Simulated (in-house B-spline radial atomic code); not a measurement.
# Cs²⁺: highest level by several methods

Aim: see how far minus the highest orbital energy of Cs²⁺ stands from its tabulated ionisation energy, method by method.

The numbers are computed with in-house B-spline radial atomic code version 1 (scalar-relativistic (X2C), several functionals, spin-polarised; spherical all-electron atom at the radial basis limit), except any that are marked as measured or tabulated.

## (1) Starting point

| Quantity | Value |
| --- | --- |
| element | caesium (Z = 55) |
| charge | +2 |
| electrons | 53 |
| configuration | [Kr] 4d10 5s2 5p5 |
| nucleus | Fermi, rms radius 4.804 fm |

Outer shells as boxes (Hund's rule):

[Kr] 4d10 5s2 5p5
```
[Kr] core
4d [↑↓][↑↓][↑↓][↑↓][↑↓]
5s [↑↓]
5p [↑↓][↑↓][↑ ]
```

Where spins are not typed, each open shell is filled with up spins first.

## (2) exchange-only LDA

Settings, as recorded:

```ini
Z = 55
electrons = 53.0
configuration = [Kr] 4d10 5s2 5p5
hamiltonian = x2c
method = lda,
spin_polarised = True
nucleus = fermi
rms_radius = 4.8041
mass_number = 133
atomic_mass = 132.905451958
speed_of_light = 137.035999084
```

Main fields of the result record, rounded:

```text
status: converged
scf [iteration, energy, orbital gradient]:
  - [1, -7767.0980513, 0.378]
  - [2, -7769.39966636, 0.379]
  - [3, -7773.01673669, 0.0427]
  - [4, -7773.09011702, 0.0102]
  - [5, -7773.09259304, 0.00446]
  - [6, -7773.09311961, 0.0013]
  - [7, -7773.09315829, 0.000101]
  - [8, -7773.09315854, 5.63e-06]
  - [9, -7773.09315854, 2.87e-07]
energy [hartree]: {"total": -7773.09315854, "kinetic": 8280.76629821, "nuclear": -18888.7638384, "coulomb": 3016.63116602, "xc": -181.726784416}
orbitals [hartree, bohr; first row names the columns]:
  - ["name", "occ", "eps", "<r>", "<r^2>", "<1/r>", "r_max"]
  - ["1s up", 1.0, -1311.8034, 0.025504, 0.00089239, 62.557, 0.016051]
  - ["1s down", 1.0, -1311.8014, 0.025504, 0.00089239, 62.557, 0.01605]
  - ["2s up", 1.0, -206.2826, 0.11168, 0.014774, 14.278, 0.094886]
  - ["2s down", 1.0, -206.2815, 0.11168, 0.014774, 14.278, 0.094886]
  - ["2p up", 3.0, -185.3983, 0.097918, 0.011719, 13.075, 0.075846]
  - ["2p down", 3.0, -185.39668, 0.097918, 0.011719, 13.075, 0.075846]
  - ["3s up", 1.0, -43.317673, 0.29925, 0.10248, 5.0551, 0.27307]
  - ["3s down", 1.0, -43.315862, 0.29925, 0.10247, 5.0551, 0.27307]
  - ["3p up", 3.0, -36.57364, 0.29703, 0.1024, 4.6938, 0.26683]
  - ["3p down", 3.0, -36.571666, 0.29702, 0.10239, 4.6939, 0.26683]
  - ["3d up", 5.0, -26.551708, 0.27379, 0.088584, 4.4219, 0.22024]
  - ["3d down", 5.0, -26.549863, 0.27378, 0.08858, 4.422, 0.22024]
  - ["4s up", 1.0, -8.6200567, 0.69536, 0.54636, 2.0537, 0.64305]
  - ["4s down", 1.0, -8.616009, 0.69524, 0.54612, 2.0539, 0.64308]
  - ["4p up", 3.0, -6.4564552, 0.73987, 0.62352, 1.8644, 0.67303]
  - ["4p down", 3.0, -6.451915, 0.73956, 0.62289, 1.865, 0.67304]
  - ["4d up", 5.0, -3.2870491, 0.83785, 0.81793, 1.5849, 0.72131]
  - ["4d down", 5.0, -3.280312, 0.83647, 0.81482, 1.5869, 0.72118]
  - ["5s up", 1.0, -1.5337513, 1.7075, 3.2771, 0.77636, 1.5311]
  - ["5s down", 1.0, -1.5024306, 1.7059, 3.2738, 0.77824, 1.527]
  - ["5p up", 3.0, -1.0272806, 1.9933, 4.494, 0.65287, 1.7466]
  - ["5p down", 2.0, -0.99521906, 1.9991, 4.5276, 0.6519, 1.7443]
sum_r [bohr^k]: {"-1": 350.5857, "1": 33.57264, "2": 43.89033}
radius_at_0.001 [bohr]: 3.827
radius_enclosing [bohr]: {"0.5": 0.3871, "0.9": 1.526, "0.99": 2.908}
slater [hartree]:
  F0(5s up,5s up): 0.5267
  F0(5s up,5s down): 0.52697
  F0(5s up,5p up): 0.48399
  G1(5s up,5p up): 0.32259
  F0(5s up,5p down): 0.48327
  F0(5s down,5s down): 0.52723
  F0(5s down,5p up): 0.48415
  F0(5s down,5p down): 0.48344
  G1(5s down,5p down): 0.32144
  F0(5p up,5p up): 0.45168
  F2(5p up,5p up): 0.24364
  F0(5p up,5p down): 0.45106
  F2(5p up,5p down): 0.24301
  F0(5p down,5p down): 0.45044
  F2(5p down,5p down): 0.24238
```

Wall time 0.24 s (1 thread, shared host).

radius_at_0.001 is where the density falls to 0.001 electrons per bohr³.

Radial density 4πr²n(r) and radial functions P(r) = rR(r):

```
r (bohr)      4πr²n  5s down  5p down
 0.00240      12.30   0.0695   0.0028
 0.00366      21.77   0.0917   0.0057
 0.00557      35.94   0.1161   0.0115
 0.00847      53.57   0.1369   0.0228
  0.0129      68.76   0.1421   0.0438
  0.0196      71.97   0.1117   0.0792
  0.0298      63.83   0.0246   0.1298
  0.0454      67.58  -0.1134   0.1789
  0.0691      90.23  -0.2178   0.1735
   0.105      83.87  -0.1311   0.0425
   0.160      67.53   0.1750  -0.1887
   0.243      78.65   0.3089  -0.2539
   0.370      39.49  -0.1167   0.0845
   0.564      29.49  -0.4812   0.4153
   0.858      23.11   0.0848   0.0573
    1.31      7.973   0.8369  -0.6381
    1.99      4.396   0.7419  -0.7821
    3.02     0.9227   0.2549  -0.3995
    4.60    0.03374   0.0295  -0.0821
    7.00  0.0001114   0.0008  -0.0050
```

Clear maxima of the radial density (full grid of the record): 0.016, 0.085, 0.24, 0.69 bohr.

X-ray form factor of the spherical density:

```
sinθ/λ (1/Å)  f (electrons)
           0         53.000
         0.1         50.067
         0.2         43.869
         0.3         37.968
         0.4         33.249
         0.6         26.051
         0.8         21.076
           1         17.901
         1.4         13.739
         1.8         10.295
         2.5          6.516
           4          4.094
           6          2.249
```

## (3) BLYP

Settings: those of step 2 with these lines changed.

```diff
@@ -4,3 +4,3 @@
 hamiltonian = x2c
-method = lda,
+method = b88,lyp
 spin_polarised = True
```

From the record:

```text
status: converged
scf [iteration, energy, orbital gradient]:
  - [1, -7779.30901389, 0.468]
  - [2, -7781.80075726, 0.365]
  - [3, -7785.38469696, 0.0468]
  - [4, -7785.46034808, 0.0102]
  - [5, -7785.46246523, 0.00416]
  - [6, -7785.46299519, 0.00131]
  - [7, -7785.4630368, 4.28e-05]
  - [8, -7785.46303685, 9.03e-06]
  - [9, -7785.46303685, 2.93e-07]
energy [hartree]: {"total": -7785.46303685, "kinetic": 8293.10221576, "nuclear": -18903.1587966, "coulomb": 3018.8307693, "xc": -194.237225284}
orbitals [hartree, bohr; first row names the columns]:
  - ["name", "occ", "eps", "<r>"]
  - ["1s up", 1.0, -1313.6213, 0.025478]
  - ["1s down", 1.0, -1313.6194, 0.025478]
  - ["2s up", 1.0, -206.59462, 0.11158]
  - ["2s down", 1.0, -206.5937, 0.11158]
  - ["2p up", 3.0, -185.58353, 0.097869]
  - ["2p down", 3.0, -185.58196, 0.09787]
  - ["3s up", 1.0, -43.443434, 0.29882]
  - ["3s down", 1.0, -43.441856, 0.29881]
  - ["3p up", 3.0, -36.662451, 0.29671]
  - ["3p down", 3.0, -36.66065, 0.29671]
  - ["3d up", 5.0, -26.617458, 0.2736]
  - ["3d down", 5.0, -26.615728, 0.27359]
  - ["4s up", 1.0, -8.6948495, 0.69477]
  - ["4s down", 1.0, -8.6912384, 0.69475]
  - ["4p up", 3.0, -6.5215783, 0.73915]
  - ["4p down", 3.0, -6.5179002, 0.739]
  - ["4d up", 5.0, -3.3406001, 0.8365]
  - ["4d down", 5.0, -3.3355898, 0.83548]
  - ["5s up", 1.0, -1.57069, 1.7049]
  - ["5s down", 1.0, -1.5445594, 1.7042]
  - ["5p up", 3.0, -1.0624243, 1.9876]
  - ["5p down", 2.0, -1.0360542, 1.9954]
sum_r [bohr^k]: {"-1": 350.8686, "1": 33.52161, "2": 43.71047}
```

Run time: 0.25 s. Hardware: 1 thread, shared host.

## (4) PBEsol

Settings: those of step 3 with these lines changed.

```diff
@@ -4,3 +4,3 @@
 hamiltonian = x2c
-method = b88,lyp
+method = pbesol
 spin_polarised = True
```

From the record:

```text
status: converged
scf [iteration, energy, orbital gradient]:
  - [1, -7775.36118236, 0.417]
  - [2, -7777.86681385, 0.369]
  - [3, -7781.41279285, 0.0483]
  - [4, -7781.49016598, 0.0115]
  - [5, -7781.49281194, 0.0044]
  - [6, -7781.49334546, 0.00146]
  - [7, -7781.49339176, 6.08e-05]
  - [8, -7781.49339185, 1.02e-05]
  - [9, -7781.49339186, 4.04e-07]
energy [hartree]: {"total": -7781.49339186, "kinetic": 8287.59398817, "nuclear": -18897.3769346, "coulomb": 3018.51421052, "xc": -190.22465596}
orbitals [hartree, bohr; first row names the columns]:
  - ["name", "occ", "eps", "<r>"]
  - ["1s up", 1.0, -1312.7597, 0.025489]
  - ["1s down", 1.0, -1312.7578, 0.025489]
  - ["2s up", 1.0, -206.47728, 0.11162]
  - ["2s down", 1.0, -206.47631, 0.11162]
  - ["2p up", 3.0, -185.50122, 0.097899]
  - ["2p down", 3.0, -185.49961, 0.097899]
  - ["3s up", 1.0, -43.426118, 0.29894]
  - ["3s down", 1.0, -43.424501, 0.29893]
  - ["3p up", 3.0, -36.655047, 0.2968]
  - ["3p down", 3.0, -36.653221, 0.2968]
  - ["3d up", 5.0, -26.619469, 0.27366]
  - ["3d down", 5.0, -26.617729, 0.27365]
  - ["4s up", 1.0, -8.696637, 0.69496]
  - ["4s down", 1.0, -8.6931311, 0.69493]
  - ["4p up", 3.0, -6.525884, 0.73931]
  - ["4p down", 3.0, -6.5222089, 0.73912]
  - ["4d up", 5.0, -3.3475018, 0.8366]
  - ["4d down", 5.0, -3.3422505, 0.83548]
  - ["5s up", 1.0, -1.5794952, 1.7054]
  - ["5s down", 1.0, -1.5519352, 1.704]
  - ["5p up", 3.0, -1.0715287, 1.9812]
  - ["5p down", 2.0, -1.0433229, 1.9868]
sum_r [bohr^k]: {"-1": 350.7549, "1": 33.48923, "2": 43.51164}
```

It took 0.23 s on 1 thread, shared host.

## (5) Hartree-Fock

Settings: those of step 4 with these lines changed.

```diff
@@ -4,3 +4,3 @@
 hamiltonian = x2c
-method = pbesol
+method = hf
 spin_polarised = True
```

From the record:

```text
status: converged
scf [iteration, energy, orbital gradient]:
  - [1, -7776.0643147, 0.534]
  - [2, -7780.70516391, 0.238]
  - [3, -7782.06927412, 0.0583]
  - [4, -7782.1639153, 0.0186]
  - [5, -7782.1708692, 0.00764]
  - [6, -7782.17233738, 0.000592]
  - [7, -7782.17235263, 0.000249]
  - [8, -7782.17235452, 5.65e-05]
  - [9, -7782.17235462, 1.13e-05]
  - [10, -7782.17235462, 1.02e-06]
  - [11, -7782.17235462, 5.36e-08]
energy [hartree]: {"total": -7782.17235462, "kinetic": 8290.77566656, "nuclear": -18899.6423282, "coulomb": 3017.45011673, "exact_exchange": -190.755809732}
orbitals [hartree, bohr; first row names the columns]:
  - ["name", "occ", "eps", "<r>"]
  - ["1s up", 1.0, -1329.4032, 0.025472]
  - ["1s down", 1.0, -1329.3993, 0.025472]
  - ["2s up", 1.0, -212.87751, 0.11143]
  - ["2s down", 1.0, -212.87573, 0.11143]
  - ["2p up", 3.0, -190.9307, 0.097918]
  - ["2p down", 3.0, -190.92691, 0.097919]
  - ["3s up", 1.0, -46.387714, 0.29732]
  - ["3s down", 1.0, -46.38351, 0.29732]
  - ["3p up", 3.0, -39.137055, 0.29547]
  - ["3p down", 3.0, -39.131037, 0.29549]
  - ["3d up", 5.0, -28.426303, 0.27266]
  - ["3d down", 5.0, -28.423682, 0.27265]
  - ["4s up", 1.0, -9.9465854, 0.69466]
  - ["4s down", 1.0, -9.9356319, 0.69485]
  - ["4p up", 3.0, -7.5237097, 0.73845]
  - ["4p down", 3.0, -7.5110976, 0.73943]
  - ["4d up", 5.0, -3.8667835, 0.83627]
  - ["4d down", 5.0, -3.8585333, 0.83406]
  - ["5s up", 1.0, -1.9120172, 1.7331]
  - ["5s down", 1.0, -1.8013543, 1.7321]
  - ["5p up", 3.0, -1.2602198, 1.9921]
  - ["5p down", 2.0, -1.2083849, 2.0069]
sum_r [bohr^k]: {"-1": 350.7966, "1": 33.5854, "2": 43.94278}
```

Run time: 0.33 s. Hardware: 1 thread, shared host.

## (6) r2SCAN

Settings: those of step 5 with these lines changed.

```diff
@@ -4,3 +4,3 @@
 hamiltonian = x2c
-method = hf
+method = r2scan
 spin_polarised = True
```

From the record:

```text
status: converged
scf [iteration, energy, orbital gradient]:
  - [1, -7785.15715507, 0.119]
  - [2, -7785.16607513, 0.00257]
  - [3, -7785.16616358, 0.000762]
  - [4, -7785.16616661, 0.000428]
  - [5, -7785.1661674, 3.35e-05]
  - [6, -7785.16616741, 1.19e-05]
  - [7, -7785.16616742, 5.47e-06]
  - [8, -7785.16616742, 6.6e-07]
  - [9, -7785.16616742, 6.74e-08]
energy [hartree]: {"total": -7785.16616742, "kinetic": 8292.02671641, "nuclear": -18901.5372185, "coulomb": 3018.30262732, "xc": -193.958292683}
orbitals [hartree, bohr; first row names the columns]:
  - ["name", "occ", "eps", "<r>"]
  - ["1s up", 1.0, -1315.6398, 0.025484]
  - ["1s down", 1.0, -1315.637, 0.025484]
  - ["2s up", 1.0, -207.569, 0.11154]
  - ["2s down", 1.0, -207.56856, 0.11154]
  - ["2p up", 3.0, -186.32336, 0.097898]
  - ["2p down", 3.0, -186.32146, 0.097898]
  - ["3s up", 1.0, -43.918573, 0.29814]
  - ["3s down", 1.0, -43.917165, 0.29814]
  - ["3p up", 3.0, -37.018141, 0.29626]
  - ["3p down", 3.0, -37.016166, 0.29626]
  - ["3d up", 5.0, -26.81886, 0.27357]
  - ["3d down", 5.0, -26.816759, 0.27356]
  - ["4s up", 1.0, -8.8926698, 0.69538]
  - ["4s down", 1.0, -8.8881764, 0.69554]
  - ["4p up", 3.0, -6.6688284, 0.73936]
  - ["4p down", 3.0, -6.6647316, 0.73933]
  - ["4d up", 5.0, -3.4033059, 0.83659]
  - ["4d down", 5.0, -3.3975553, 0.83526]
  - ["5s up", 1.0, -1.6109179, 1.7176]
  - ["5s down", 1.0, -1.5728831, 1.7185]
  - ["5p up", 3.0, -1.0890189, 1.9805]
  - ["5p down", 2.0, -1.0518646, 1.9886]
sum_r [bohr^k]: {"-1": 350.8345, "1": 33.512, "2": 43.57696}
```

It took 0.37 s on 1 thread, shared host.

Meta-GGA runs start from a PBE run whose iterations are not counted.

## (7) M06-L

Settings: those of step 6 with these lines changed.

```diff
@@ -4,3 +4,3 @@
 hamiltonian = x2c
-method = r2scan
+method = m06l
 spin_polarised = True
```

From the record:

```text
status: converged
warnings: ["restarted with heavier damping", "states collapsed into the nucleus by a negative tau potential were left out of the aufbau"]
scf [iteration, energy, orbital gradient]:
  - [1, -7784.97644353, 0.211]
  - [2, -7785.0068237, 0.00418]
  - [3, -7785.00687789, 0.00329]
  - [4, -7785.00691143, 0.0026]
  - [5, -7785.00693275, 0.00206]
  - [6, -7785.00694661, 0.00164]
  - [7, -7785.00695579, 0.0013]
  - [8, -7785.00696197, 0.00104]
  - [9, -7785.00696618, 0.000873]
  - [10, -7785.00696908, 0.000759]
  - [11, -7785.00697111, 0.000659]
  - [12, -7785.00697252, 0.000571]
  - [13, -7785.00697353, 0.000493]
  - [14, -7785.00697424, 0.000426]
  - [15, -7785.00697475, 0.000367]
  - [16, -7785.00697511, 0.000316]
  - [17, -7785.00697593, 9.58e-05]
  - [18, -7785.00697376, 0.000141]
  - [19, -7785.00697565, 6.69e-05]
  - [20, -7785.00697593, 3.07e-05]
  - [21, -7785.0069751, 9.59e-05]
  - [22, -7785.00697518, 9.2e-05]
  - [23, -7785.00695186, 0.000439]
  - [24, -7785.0069738, 0.000122]
  - [25, -7785.00697603, 1.05e-05]
  - [26, -7785.00697604, 1.48e-05]
  - [27, -7785.00697604, 1.3e-05]
  - [28, -7785.00697518, 0.000117]
  - [29, -7785.00697457, 0.000118]
  - [30, -7785.00697601, 1.81e-05]
  - [31, -7785.00697597, 3.28e-05]
  - [32, -7785.00697599, 2.13e-05]
  - [33, -7785.00697592, 7.18e-05]
  - [34, -7785.006976, 3.31e-05]
  - [35, -7785.00697602, 2.65e-05]
  - [36, -7785.00697596, 3.88e-05]
  - [37, -7785.00697599, 3.08e-05]
  - [38, -7785.006976, 2.63e-05]
  - [39, -7785.006976, 2.77e-05]
  - [40, -7785.00697583, 4.88e-05]
  - [41, -7785.00697576, 4.29e-05]
  - [42, -7785.00697513, 0.000114]
  - [43, -7785.00697458, 0.000162]
  - [44, -7785.00697604, 1.73e-05]
  - [45, -7785.00697433, 0.000111]
  - "... 42 more rows left out ..."
energy [hartree]: {"total": -7785.00697606, "kinetic": 8291.59936577, "nuclear": -18901.2771761, "coulomb": 3018.51477594, "xc": -193.843941632}
orbitals [hartree, bohr; first row names the columns]:
  - ["name", "occ", "eps", "<r>"]
  - ["1s up", 1.0, -1315.5114, 0.025481]
  - ["1s down", 1.0, -1315.5092, 0.025481]
  - ["2s up", 1.0, -207.71545, 0.11147]
  - ["2s down", 1.0, -207.71455, 0.11147]
  - ["2p up", 3.0, -186.35339, 0.0979]
  - ["2p down", 3.0, -186.35132, 0.0979]
  - ["3s up", 1.0, -44.039121, 0.29768]
  - ["3s down", 1.0, -44.037905, 0.29767]
  - ["3p up", 3.0, -37.078924, 0.29603]
  - ["3p down", 3.0, -37.07703, 0.29602]
  - ["3d up", 5.0, -26.841463, 0.27353]
  - ["3d down", 5.0, -26.839144, 0.27352]
  - ["4s up", 1.0, -8.9354804, 0.69467]
  - ["4s down", 1.0, -8.931071, 0.69492]
  - ["4p up", 3.0, -6.6931587, 0.73846]
  - ["4p down", 3.0, -6.6896394, 0.73866]
  - ["4d up", 5.0, -3.4079199, 0.83468]
  - ["4d down", 5.0, -3.404289, 0.83391]
  - ["5s up", 1.0, -1.5887545, 1.7197]
  - ["5s down", 1.0, -1.5484504, 1.7171]
  - ["5p up", 3.0, -1.0718012, 1.9837]
  - ["5p down", 2.0, -1.0310217, 1.9989]
sum_r [bohr^k]: {"-1": 350.8312, "1": 33.51752, "2": 43.61138}
```

It took 3.7 s on 1 thread, shared host.

## (8) The ladder

| method | rung | total energy (hartree) | −ε highest (eV) | −ε less tabulated (eV) |
| --- | --- | --- | --- | --- |
| exchange-only LDA | LDA | -7773.0932 | 27.081 (5p down) | -6.114 |
| BLYP | GGA | -7785.4630 | 28.192 (5p down) | -5.003 |
| PBEsol | GGA | -7781.4934 | 28.390 (5p down) | -4.805 |
| r2SCAN | meta-GGA | -7785.1662 | 28.623 (5p down) | -4.572 |
| M06-L | meta-GGA | -7785.0070 | 28.056 (5p down) | -5.139 |
| Hartree-Fock | Hartree-Fock | -7782.1724 | 32.882 (5p down) | -0.313 |

Tables give 33.195 ± 0.004 eV (semi-empirical; NIST Atomic Spectra Database) for the ionisation energy. Hartree-Fock misses by -0.313 eV, the least, and exchange-only LDA by -6.114 eV (18 %), the most. Mean absolute error by rung: LDA 6.11 eV, GGA 4.90 eV, meta-GGA 4.86 eV, Hartree-Fock 0.31 eV. Relativistic terms that these runs lack can be as large as the gaps between close methods, so the nearest may be so by luck. Spin-orbit coupling is left out. Open shells are averaged (over orientations, and over spins where the run is restricted), while tables refer to the lowest levels. The semilocal levels all lie too high, since self-interaction spoils the long-range potential; for them −ε is no ionisation energy.

Members of this set that are not shown: 4 used exact exchange with fractional occupations of an open shell, which is unsound here.

What each method cost (CPU seconds, one thread, shared host; runs marked * also made radial tables):

| method | CPU time | miss (eV) |
| --- | --- | --- |
| PBEsol | 0.23 s | -4.805 |
| exchange-only LDA* | 0.24 s | -6.114 |
| BLYP* | 0.25 s | -5.003 |
| Hartree-Fock | 0.33 s | -0.313 |
| r2SCAN | 0.37 s | -4.572 |
| M06-L | 3.7 s | -5.139 |
